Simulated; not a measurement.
# TiSi: symmetry broken, then relaxed

The task, for TiSi: break the symmetry and see whether a relaxation comes back.

Method: DFT PBEsol, scalar-relativistic, plane waves, PAW.

1 further run of the same task is left out (set aside as unsound or not needed).

## (1) The starting structure

Symmetry: Pnma, No. 62, orthorhombic system. Conventional cell: a = 6.452 Å, b = 3.622 Å, c = 4.964 Å, α = 90.00°, β = 90.00°, γ = 90.00°. Ti (site symmetry m) has 7 Si at 2.54 to 2.74 Å in its first shell of neighbours. Si (site symmetry m) has 2 Si at 2.39 Å and 7 Ti at 2.54 to 2.74 Å in its first shell of neighbours.

Coordinates:

```cif
data_structure
_symmetry_space_group_name_H-M 'Pnma'
_symmetry_Int_Tables_number 62
_cell_length_a 6.4518
_cell_length_b 3.6224
_cell_length_c 4.9638
_cell_angle_alpha 90.000
_cell_angle_beta 90.000
_cell_angle_gamma 90.000
_cell_volume 116.01
loop_
_atom_site_label
_atom_site_type_symbol
_atom_site_symmetry_multiplicity
_atom_site_Wyckoff_symbol
_atom_site_fract_x
_atom_site_fract_y
_atom_site_fract_z
_atom_site_occupancy
Ti1 Ti 4 c 0.67611 0.25000 0.37059 1
Si1 Si 4 c 0.54412 0.25000 0.85363 1
```

It goes back to an entry of the Materials Project, which need not be the stable form.

This cell was relaxed beforehand with the same method: volume 14.50 Å³/atom, gap on the mesh none (metal).

## (2) The undisturbed cell

input.yaml

```yaml
crystal:
  lattice:
    - [6.451812862, 0.0, 0.0]
    - [0.0, 3.6224438893, 0.0]
    - [0.0, 0.0, 4.9637974124]
  atoms:
    - { symbol: Ti, position: [0.6761122807, 0.25, 0.3705866206] }
    - { symbol: Ti, position: [0.3238877193, 0.75, 0.6294133794] }
    - { symbol: Ti, position: [0.8238877193, 0.75, 0.8705866206] }
    - { symbol: Ti, position: [0.1761122807, 0.25, 0.1294133794] }
    - { symbol: Si, position: [0.54412113, 0.25, 0.8536272412] }
    - { symbol: Si, position: [0.45587887, 0.75, 0.1463727588] }
    - { symbol: Si, position: [0.95587887, 0.75, 0.3536272412] }
    - { symbol: Si, position: [0.04412113, 0.25, 0.6463727588] }
basis:
  ecutwfc: 420
kpoints:
  mp_grid: { grid: [6, 10, 8] }
hamiltonian:
  xc: pbesol
scf:
  occupations: { method: gaussian, width: 0.15 }
output:
  forces: true
  stress: true
  eigenvalues: true
  write_density: true
  write_potential: true
  elf: true
  volumetric_format: npy
```

On the command line:

```
> dft run input.yaml --threads 2 --pin off --max-ram 5120MiB --backend cpu --events-out ev --progress --plain --runs-dir out
```

The log of the run:

```text
Warning: RAYON_NUM_THREADS=2 ignored (pool sized by the plan → 2); use --threads N
Engine: dft, aarch64-unknown-linux-gnu
Pseudopotentials: kind: paw
Pseudopotential: Ti, paw, valence charge 12, recommended cutoff 420 eV (normal), Ti.paw
Pseudopotential: Si, paw, valence charge 4, recommended cutoff 420 eV (normal), Si.paw
Functional definition: PBEsol
  exchange = pbesol_x
  correlation = pbesol_c
Crystal: 8 atoms, lattice volume = 116.011 Å³
Basis set: ecut = 420 eV, 2265 PW (Γ), exchange–correlation on 90×50×72 points (8 copies of the dense FFT grid, shifted against one another)
Bands: 40, of which v1, the nominal top of the filled ones, is band 32 counted from 1 (31 counted from 0)
Symmetry: 8 space group operations
Space group: Pnma (ITA 62), of the structure as read, at distance tolerance 4.9e-5 Å
k-points: 120 of 480
Non-local potential: Ti, projectors of the file, l = 0: 3, l = 1: 2, l = 2: 3, l = 3: 1
Non-local potential: Si, projectors of the file, l = 0: 2, l = 1: 2, l = 2: 2
PAW form: soft (Blöchl's): semilocal exchange-correlation on the pseudo side does not see the compensation charge
PAW frozen core: Ti, regenerated for the run's functional, and the local potential with it (the file was generated under x = pbe(κ = 0.804, μ = 0.2195149727645171), c = pbe(β = 0.06672455060314922))
PAW frozen core: Si, regenerated for the run's functional, and the local potential with it (the file was generated under x = pbe(κ = 0.804, μ = 0.2195149727645171), c = pbe(β = 0.06672455060314922))
PAW one-centre angular grid: Ti, 590 points (default); XC on 64 Gauss nodes
PAW one-centre angular grid: Si, 110 points (default); XC on 64 Gauss nodes
Initial density: superposition of atomic densities (neutral atoms: chi_scale 0, normalization atom), corrected by the library's trained network
Initial wavefunctions: pseudopotential atomic-orbital guess
Functional: x = pbesol(κ = 0.804, μ = 0.12345679012345678), c = pbesol(β = 0.046)
SCF iter   1: F=—  HF=-12388.413734 eV  |F-HF|=—  |Δ(HF+E_count)|=         —  Δρ=5.11e-3  dr2=2.98e-2  ethr=1.77e-3  ⟨swp⟩=5.8  Hψ=19806  notcnv=0
preconditioner: auto → Kerker (q_TF=auto, 2.471 Å⁻¹)  [metal: Δε(μ)=0.016 eV  Ē_g=5.364 eV  σ=0.150 eV  W_gap=0.06  n_scr=32 (ndim 8)  ℏωp=19.5 eV  f_vac=0.000  D(μ)=2.22/eV (n_scr^D=10)]
SCF iter   2: F=—  HF=-12388.406064 eV  |F-HF|=—  |Δ(HF+E_count)|=   7.67e-3  Δρ=2.77e-3  dr2=1.05e-2  ethr=4.66e-5  ⟨swp⟩=1.8  Hψ=6140  notcnv=0
SCF iter   3: F=—  HF=-12388.402970 eV  |F-HF|=—  |Δ(HF+E_count)|=   3.09e-3  Δρ=4.36e-4  dr2=3.45e-4  ethr=1.64e-5  ⟨swp⟩=2.0  Hψ=6407  notcnv=0
SCF iter   4: F=—  HF=-12388.402864 eV  |F-HF|=—  |Δ(HF+E_count)|=   1.07e-4  Δρ=1.19e-4  dr2=2.01e-5  ethr=5.40e-7  ⟨swp⟩=2.0  Hψ=6492  notcnv=0
SCF iter   5: F=—  HF=-12388.402883 eV  |F-HF|=—  |Δ(HF+E_count)|=   1.96e-5  Δρ=4.34e-5  dr2=2.75e-6  ethr=3.15e-8  ⟨swp⟩=2.0  Hψ=6501  notcnv=0
SCF iter   6: F=—  HF=-12388.402883 eV  |F-HF|=—  |Δ(HF+E_count)|=   5.98e-7  Δρ=1.38e-5  dr2=2.35e-7  ethr=4.30e-9  ⟨swp⟩=3.0  Hψ=8935  notcnv=0
SCF iter   7: F=-12388.402883 eV  HF=-12388.402883 eV  |F-HF|=1.24e-9  |Δ(HF+E_count)|=   5.78e-8  Δρ=2.25e-6  dr2=5.04e-9  ethr=1.56e-10  ⟨swp⟩=12.8  Hψ=31152  notcnv=0
SCF 1 converged in 7 iterations: F = -12388.402883 eV  dr2 = 5.04e-9
SCF converged after 7 iterations
Free energy (F): -12388.402883 eV
Harris-Foulkes:  -12388.402883 eV  (|F-HF|=1.24e-9)
Internal energy: -12388.377651 eV  (E = F + TS)
E sigma→0 (E₀):  -12388.390267 eV
Entropy (-TS):   -0.025231 eV (-3.154 meV/atom)
Fermi energy:    13.138887 eV
--- Per-component energies (eV) ---
  E_band       = -528.094047
  E_kinetic    = 1269.229392
  E_local      = -3674.080542  (includes V_loc(G=0)·N_el)
  E_nonlocal   = 141.695465
  E_hartree    = 1558.124470
  E_xc         = -616.659242
  E_vxc        = -687.944868  (∫ρ·V_xc dr)
  E_paw        = -6086.890478  (= ΣΔE_a)
  E_vpaw       = -693.243483  (= ΣTr[D̂ρ^β])
  E_aug_tail   = 0.000448  (compensation charges beyond the density's cutoff)
  E_ewald      = -4980.480944
  E_core_change = 0.683780  (= ΣΔE_core)
  E_smearing   = -0.025231  (= −TS)
  E_closure    = 0.000000  (closes the sum)
  Σ components = -12388.402883   (vs F -12388.402883, Δ=0.00e0)
--- Forces (eV/Å), atoms counted from 1 ---
  atom   1  Ti     0.00055016    -0.00000000     0.00382701
  atom   2  Ti    -0.00055016    -0.00000000    -0.00382701
  atom   3  Ti    -0.00055016    -0.00000000     0.00382701
  atom   4  Ti     0.00055016     0.00000000    -0.00382701
  atom   5  Si    -0.00020695     0.00000000    -0.00052137
  atom   6  Si     0.00020695    -0.00000000     0.00052137
  atom   7  Si     0.00020695    -0.00000000    -0.00052137
  atom   8  Si    -0.00020695    -0.00000000     0.00052137
  max |Σ_I F_I| component: 1.10e-17 eV/Å
--- Stress (GPa, compression-positive) ---
        0.039809       0.000000       0.000000
        0.000000      -0.049372       0.000000
        0.000000       0.000000       0.033462
  P = ⅓ Tr σ = 0.0080 GPa (0.080 kbar)
--- Band table (eV; the first three rows and the last of 120) ---
  k-point 0: bands = ["-43.3199", "-43.2991", "-43.2879", "-43.2788", "-19.8142", "-19.8115", "-19.7784", "-19.7493", "-19.7394", "-19.7106", "-19.6984", "-19.6657", "-19.6320", "-19.6303", "-19.6148", "-19.5828", "1.2186", "2.9018", "6.4730", "6.7261", "8.5009", "9.3365", "9.3653", "9.8287", "10.4348", "10.8632", "10.9921", "11.1477", "12.4292", "12.6448", "12.7914", "12.9319", "13.4696", "13.7330", "13.7931", "13.8393", "14.2027", "14.4101", "14.5268", "15.4271"]
  k-point 1: bands = ["-43.3188", "-43.2983", "-43.2893", "-43.2795", "-19.8243", "-19.8002", "-19.7667", "-19.7510", "-19.7461", "-19.7051", "-19.6958", "-19.6689", "-19.6346", "-19.6345", "-19.6148", "-19.5865", "1.2961", "2.8756", "6.3981", "6.8181", "8.0169", "9.2916", "9.8299", "9.8727", "10.3358", "10.8686", "10.9812", "11.2525", "12.5344", "12.7211", "12.7971", "12.8158", "13.3628", "13.6552", "13.8684", "13.9482", "14.1443", "14.4444", "14.4960", "15.1326"]
  k-point 2: bands = ["-43.3154", "-43.2960", "-43.2929", "-43.2815", "-19.8297", "-19.7832", "-19.7726", "-19.7412", "-19.7371", "-19.7026", "-19.6886", "-19.6781", "-19.6461", "-19.6417", "-19.6146", "-19.5959", "1.5174", "2.7741", "6.2478", "7.0188", "7.4306", "9.1360", "9.8509", "10.2186", "10.5159", "10.5959", "11.2033", "11.5046", "12.5077", "12.7571", "12.8474", "12.8807", "13.0694", "13.6565", "13.8960", "14.0631", "14.2149", "14.4030", "14.5321", "14.9240"]
  k-point 119: bands = ["-43.2936", "-43.2936", "-43.2936", "-43.2936", "-19.8179", "-19.8179", "-19.8179", "-19.8179", "-19.7071", "-19.7071", "-19.7071", "-19.7071", "-19.6224", "-19.6224", "-19.6224", "-19.6224", "4.6013", "4.6013", "4.6013", "4.6013", "8.4042", "8.4042", "8.4042", "8.4042", "10.8572", "10.8572", "10.8572", "10.8572", "11.7821", "11.7821", "11.7821", "11.7821", "14.4552", "14.4552", "14.4552", "14.4552", "14.9333", "14.9333", "14.9333", "14.9333"]
```

Run time: 25 s. Hardware: 2 threads of Arm Neoverse V1, shared host; peak memory 0.65 GiB.

Density in a lattice plane of the grid's cell (edges 6.45 and 4.96 Å, at 0.250 of the third edge), which holds Ti and Si.

Values in e/Å³, 10 rows by 12 columns:
```
0.27 0.31 0.30 0.22 0.24 0.39 0.19 0.18 0.41 0.22 0.15 0.19
0.44 0.44 0.34 0.21 0.23 0.39 0.22 0.20 0.41 0.23 0.19 0.31
0.22 0.21 0.40 0.23 0.19 0.31 0.42 0.43 0.34 0.21 0.23 0.39
0.17 0.18 0.40 0.22 0.15 0.19 0.27 0.31 0.29 0.21 0.25 0.39
0.38 0.39 0.34 0.19 0.12 0.13 0.18 0.75 2.92 1.19 0.27 0.32
0.28 0.29 0.24 0.16 0.12 0.13 0.21 3.21 9.80 5.21 0.37 0.23
0.21 0.37 0.91 0.43 0.16 0.15 0.21 2.14 7.61 3.52 0.29 0.18
0.20 2.16 7.64 3.61 0.26 0.18 0.20 0.34 0.76 0.37 0.16 0.15
0.20 3.16 9.43 5.14 0.33 0.23 0.28 0.30 0.25 0.16 0.12 0.13
0.18 0.67 2.58 1.08 0.26 0.32 0.39 0.41 0.34 0.19 0.12 0.13
```
Columns run along the first of these edges and rows up along the second, over one cell in 12 and 10 even steps from the bottom left corner. Atoms in the plane (fractional): Ti at (0.68, 0.37), Ti at (0.18, 0.13), Si at (0.54, 0.85), Si at (0.04, 0.65).

ELF in the same plane.

Ten even steps from '0' (0.03) to '9' (0.77):
```
532121114775223799754456
987432246884243599744579
999886557985343599755799
656898656898656898656898
343589755799999986557985
243589744578987532246884
223799753456531111114775
557898754443213576412566
677776544432026746741256
544322123432037402751145
311122101342126635741134
113677510243113677511243
027745740134311222101342
037401750145544321123432
026746740256677776544432
112677411466657998754443
```
Columns run along the first of these edges and rows up along the second, over one cell in 24 and 16 even steps from the bottom left corner. Atoms in the plane (fractional): Ti at (0.68, 0.37), Ti at (0.18, 0.13), Si at (0.54, 0.85), Si at (0.04, 0.65).

Both are smooth fields of the valence electrons: close to the nuclei they are not physical.

Maxima of ELF outside the ion cores: 0.80 beside Si, off the lines to its neighbours, 1.0 Å from Si; 0.73 on the Si–Si line, 1.1 Å from Si.

The reference gives a free energy of -12388.4029 eV, pressure 0.01 GPa, largest force 0.004 eV/Å and gap on the mesh none (metal).

## (3) The disturbance

All Ti atoms moved 0.04 Å in one direction. Displacements in the unstrained cell, with the mean shift removed:

| atom | ux (Å) | uy (Å) | uz (Å) |
| --- | --- | --- | --- |
| Ti1 | 0.012 | -0.011 | 0.012 |
| Ti2 | 0.012 | -0.011 | 0.012 |
| Ti3 | 0.012 | -0.011 | 0.012 |
| Ti4 | 0.012 | -0.011 | 0.012 |
| Si5 | -0.012 | 0.011 | -0.012 |
| Si6 | -0.012 | 0.011 | -0.012 |
| Si7 | -0.012 | 0.011 | -0.012 |
| Si8 | -0.012 | 0.011 | -0.012 |

## (4) Single point of the disturbed structure

input.yaml

```yaml
crystal:
  lattice:
    - [6.451812862, 0.0, 0.0]
    - [0.0, 3.6224438893, 0.0]
    - [0.0, 0.0, 4.9637974124]
  atoms:
    - { symbol: Ti, position: [0.6779364666, 0.246891785, 0.3729248504] }
    - { symbol: Ti, position: [0.3257119052, 0.746891785, 0.6317516092] }
    - { symbol: Ti, position: [0.8257119052, 0.746891785, 0.8729248504] }
    - { symbol: Ti, position: [0.1779364666, 0.246891785, 0.1317516092] }
    - { symbol: Si, position: [0.5422969441, 0.253108215, 0.8512890114] }
    - { symbol: Si, position: [0.4540546841, 0.753108215, 0.144034529] }
    - { symbol: Si, position: [0.9540546841, 0.753108215, 0.3512890114] }
    - { symbol: Si, position: [0.0422969441, 0.253108215, 0.644034529] }
basis:
  ecutwfc: 420
kpoints:
  mp_grid: { grid: [6, 10, 8] }
hamiltonian:
  xc: pbesol
scf:
  occupations: { method: gaussian, width: 0.15 }
output:
  forces: true
  stress: true
  eigenvalues: true
```

On the command line:

```
> dft run input.yaml --threads 2 --pin off --max-ram 5120MiB --backend cpu --events-out ev --progress --plain --runs-dir out
```

The log of the run (excerpt; [...] marks lines left out):

```text
Warning: RAYON_NUM_THREADS=2 ignored (pool sized by the plan → 2); use --threads N
[...]
[... 4 set-up lines as earlier in the session ...]
[...]
Crystal: 8 atoms, lattice volume = 116.011 Å³
Basis set: ecut = 420 eV, 2265 PW (Γ), exchange–correlation on 90×50×72 points (8 copies of the dense FFT grid, shifted against one another)
Bands: 40, of which v1, the nominal top of the filled ones, is band 32 counted from 1 (31 counted from 0)
Symmetry: 1 space group operations
Space group: P1 (ITA 1), of the structure as read, at distance tolerance 4.9e-5 Å
k-points: 244 of 480 (time reversal used)
[...]
SCF converged after 7 iterations
Free energy (F): -12388.372684 eV
[...]
E sigma→0 (E₀):  -12388.360046 eV
Entropy (-TS):   -0.025276 eV (-3.159 meV/atom)
Fermi energy:    13.138259 eV
[...]
--- Forces (eV/Å), atoms counted from 1 ---
  atom   1  Ti    -0.25168220     0.21160301    -0.23348362
  atom   2  Ti    -0.25401101     0.21620871    -0.25790655
  atom   3  Ti    -0.21389774     0.20653493    -0.16994755
  atom   4  Ti    -0.21534654     0.22034324    -0.16452133
  atom   5  Si     0.26011527    -0.21527189     0.22599515
  atom   6  Si     0.26248514    -0.21273675     0.22076535
  atom   7  Si     0.20712139    -0.21717864     0.19356736
  atom   8  Si     0.20521818    -0.20950252     0.18552995
[...]
--- Stress (GPa, compression-positive) ---
        0.141332      -0.079490       0.022416
       -0.079490       0.037917      -0.003996
        0.022416      -0.003996       0.131628
  P = ⅓ Tr σ = 0.1036 GPa (1.036 kbar)
--- Band table (eV; the first three rows and the last of 244) ---
[...]
```

Wall time 63 s (2 threads of Arm Neoverse V1, shared host); peak memory 0.97 GiB.

## (5) Relaxation of the disturbed structure

Changes to input.yaml since step 4:

```diff
@@ -26 +26,6 @@
   eigenvalues: true
+relax:
+  adjacent_minimum: "off"
+  f_tol: 0.01
+  max_steps: 80
+  cell: { stress_tol: 0.1 }
```

On the command line:

```
> dft run input.yaml --threads 2 --pin off --max-ram 5120MiB --backend cpu --events-out ev --progress --plain --runs-dir out
```

The log of the run (excerpt; [...] marks lines left out):

```text
Warning: RAYON_NUM_THREADS=2 ignored (pool sized by the plan → 2); use --threads N
[...]
[... 4 set-up lines as earlier in the session ...]
[...]
Crystal: 8 atoms, lattice volume = 116.011 Å³
Basis set: ecut = 420 eV, 2265 PW (Γ), exchange–correlation on 90×50×72 points (8 copies of the dense FFT grid, shifted against one another)
Bands: 40, of which v1, the nominal top of the filled ones, is band 32 counted from 1 (31 counted from 0)
[... 2 set-up lines as earlier in the session ...]
k-points: 244 of 480 (time reversal used)
[...]
  cell:  # Å, volume = 116.0098 Å³
    - [6.453825089888304, -0.00028849430548752225, -5.643243834210522e-6]
    - [-0.0001619784169758398, 3.6210479194492233, -7.513512618496233e-5]
    - [-4.3417129016220445e-6, -0.00010295688665845238, 4.964128730076226]
  atoms:
    - { symbol: Ti, position: [0.6761562867695411, 0.24999925511932478, 0.3706368192693793] }
    - { symbol: Ti, position: [0.32385876249243595, 0.7499961058225362, 0.6293633174791675] }
    - { symbol: Ti, position: [0.82384903283601, 0.750006730965052, 0.8706553799392777] }
    - { symbol: Ti, position: [0.17614183775987396, 0.2499871411384767, 0.1293474181659324] }
    - { symbol: Si, position: [0.544108806790956, 0.2500121714099375, 0.8535959727510319] }
    - { symbol: Si, position: [0.45589640660641984, 0.7499929458890756, 0.14640198009297448] }
    - { symbol: Si, position: [0.9558870310715489, 0.7499965289074886, 0.3535930370339202] }
    - { symbol: Si, position: [0.04410183567321399, 0.2500091207481084, 0.6464060752683167] }
```

Wall time 5 min (2 threads of Arm Neoverse V1, shared host); peak memory 1 GiB.

The steps of the relaxation:

| step | E - E(step 1) (eV/cell) | largest force component (eV/Å) | pressure (GPa) | volume (Å³) |
| --- | --- | --- | --- | --- |
| 1 | 0.0000 | 0.2625 | 0.10 | 116.01 |
| 2 | -0.0296 | 0.0445 | 0.13 | 115.92 |
| 3 | -0.0302 | 0.0024 | 0.01 | 116.01 |
| 4 | -0.0302 | 0.0024 | 0.01 | 116.01 |

Step 1 is the start. Step 4 repeats the geometry before it on a plane-wave basis chosen anew for that cell, so its energy need not be comparable with the rows above.

|  | before | after | change |
| --- | --- | --- | --- |
| a (Å) | 6.452 | 6.454 | 0.0 % |
| b (Å) | 3.622 | 3.621 | 0.0 % |
| c (Å) | 4.964 | 4.964 | 0.0 % |
| volume (Å³/atom) | 14.50 | 14.50 | 0.0 % |
| shortest distance (Å) | 2.391 | 2.391 | 0.0 % |
| space group (0.01 Å) | P1 | Pnma | changed |

## (6) Variant: occupations.method fermi_dirac, occupations.width 0.05

input.yaml

```yaml
crystal:
  lattice:
    - [6.4538250899, -0.0002884943, -5.6432e-06]
    - [-0.0001619784, 3.6210479194, -7.51351e-05]
    - [-4.3417e-06, -0.0001029569, 4.9641287301]
  atoms:
    - { symbol: Ti, position: [0.6761562868, 0.2499992551, 0.3706368193] }
    - { symbol: Ti, position: [0.3238587625, 0.7499961058, 0.6293633175] }
    - { symbol: Ti, position: [0.8238490328, 0.750006731, 0.8706553799] }
    - { symbol: Ti, position: [0.1761418378, 0.2499871411, 0.1293474182] }
    - { symbol: Si, position: [0.5441088068, 0.2500121714, 0.8535959728] }
    - { symbol: Si, position: [0.4558964066, 0.7499929459, 0.1464019801] }
    - { symbol: Si, position: [0.9558870311, 0.7499965289, 0.353593037] }
    - { symbol: Si, position: [0.0441018357, 0.2500091207, 0.6464060753] }
basis:
  ecutwfc: 420
kpoints:
  mp_grid: { grid: [6, 10, 8] }
hamiltonian:
  xc: pbesol
scf:
  occupations: { method: fermi_dirac, width: 0.05 }
output:
  forces: true
  eigenvalues: true
  stress: true
```

On the command line:

```
> dft run input.yaml --threads 2 --pin off --max-ram 5120MiB --backend cpu --events-out ev --progress --plain --runs-dir out
```

The log of the run (excerpt; [...] marks lines left out):

```text
Warning: the atoms were moved onto the symmetric positions of the space group found under crystal.symmetry.tolerance 1.0e-5 (fractional; no operation is sought that the atoms, as they stand in a round, miss by more than twice it, and no atom is moved by as much as it), and the run uses [...]
Warning: RAYON_NUM_THREADS=2 ignored (pool sized by the plan → 2); use --threads N
[...]
[... 4 set-up lines as earlier in the session ...]
[...]
Crystal: 8 atoms, lattice volume = 116.010 Å³
Basis set: ecut = 420 eV, 2265 PW (Γ), exchange–correlation on 90×50×72 points (8 copies of the dense FFT grid, shifted against one another)
Bands: 40, of which v1, the nominal top of the filled ones, is band 32 counted from 1 (31 counted from 0)
Symmetry: 2 space group operations
Space group: P-1 (ITA 2), of the structure as read, at distance tolerance 4.9e-5 Å
k-points: 244 of 480
[...]
SCF iter   7: F=-12388.399833 eV  HF=-12388.399833 eV  |F-HF|=1.32e-9  |Δ(HF+E_count)|=   6.07e-8  Δρ=2.30e-6  dr2=5.41e-9  ethr=1.56e-10  ⟨swp⟩=6.9  Hψ=37586  notcnv=0
[...]
SCF converged after 7 iterations
Free energy (F): -12388.399833 eV
[...]
E sigma→0 (E₀):  -12388.390815 eV
Entropy (-TS):   -0.018035 eV (-2.254 meV/atom)
Fermi energy:    13.139692 eV
[...]
--- Forces (eV/Å), atoms counted from 1 ---
  atom   1  Ti    -0.00161675    -0.00020719     0.00037239
  atom   2  Ti     0.00161675     0.00020719    -0.00037239
  atom   3  Ti     0.00154978     0.00002379    -0.00088605
  atom   4  Ti    -0.00154978    -0.00002379     0.00088605
  atom   5  Si     0.00013679    -0.00059655     0.00052347
  atom   6  Si    -0.00013679     0.00059655    -0.00052347
  atom   7  Si     0.00032121     0.00011563     0.00121756
  atom   8  Si    -0.00032121    -0.00011563    -0.00121756
[...]
--- Stress (GPa, compression-positive) ---
       -0.009390       0.014164       0.001556
        0.014164       0.038303       0.004136
        0.001556       0.004136      -0.005802
  P = ⅓ Tr σ = 0.0077 GPa (0.077 kbar)
--- Band table (eV; the first three rows and the last of 244) ---
[...]
```

Wall time 41 s (2 threads of Arm Neoverse V1, shared host); peak memory 0.96 GiB.

| run | ending | energy change | pressure (GPa) | gap (eV) | force (eV/Å) | cycles | time |
| --- | --- | --- | --- | --- | --- | --- | --- |
| step 5 | converged | 0 | 0.0 | 0.00 | 0.00 | - | 5 min |
| variant | converged | -0.1 meV/atom (σ→0) | 0.0 | 0.00 | 0.00 | 7 | 41 s |

Changing the smearing leaves the energy as it was (-0.1 meV/atom).

## (7) Breaking the symmetry

Atom 2 moved 0.45 Å. Displacements in the unstrained cell, with the mean shift removed:

| atom | ux (Å) | uy (Å) | uz (Å) |
| --- | --- | --- | --- |
| Ti1 | -0.016 | -0.045 | -0.029 |
| Ti2 | 0.109 | 0.317 | 0.206 |
| Ti3 | -0.016 | -0.045 | -0.029 |
| Ti4 | -0.016 | -0.045 | -0.029 |
| Si5 | -0.016 | -0.045 | -0.029 |
| Si6 | -0.016 | -0.045 | -0.029 |
| Si7 | -0.016 | -0.045 | -0.029 |
| Si8 | -0.016 | -0.045 | -0.029 |

(Continued in part 2 of 2.)
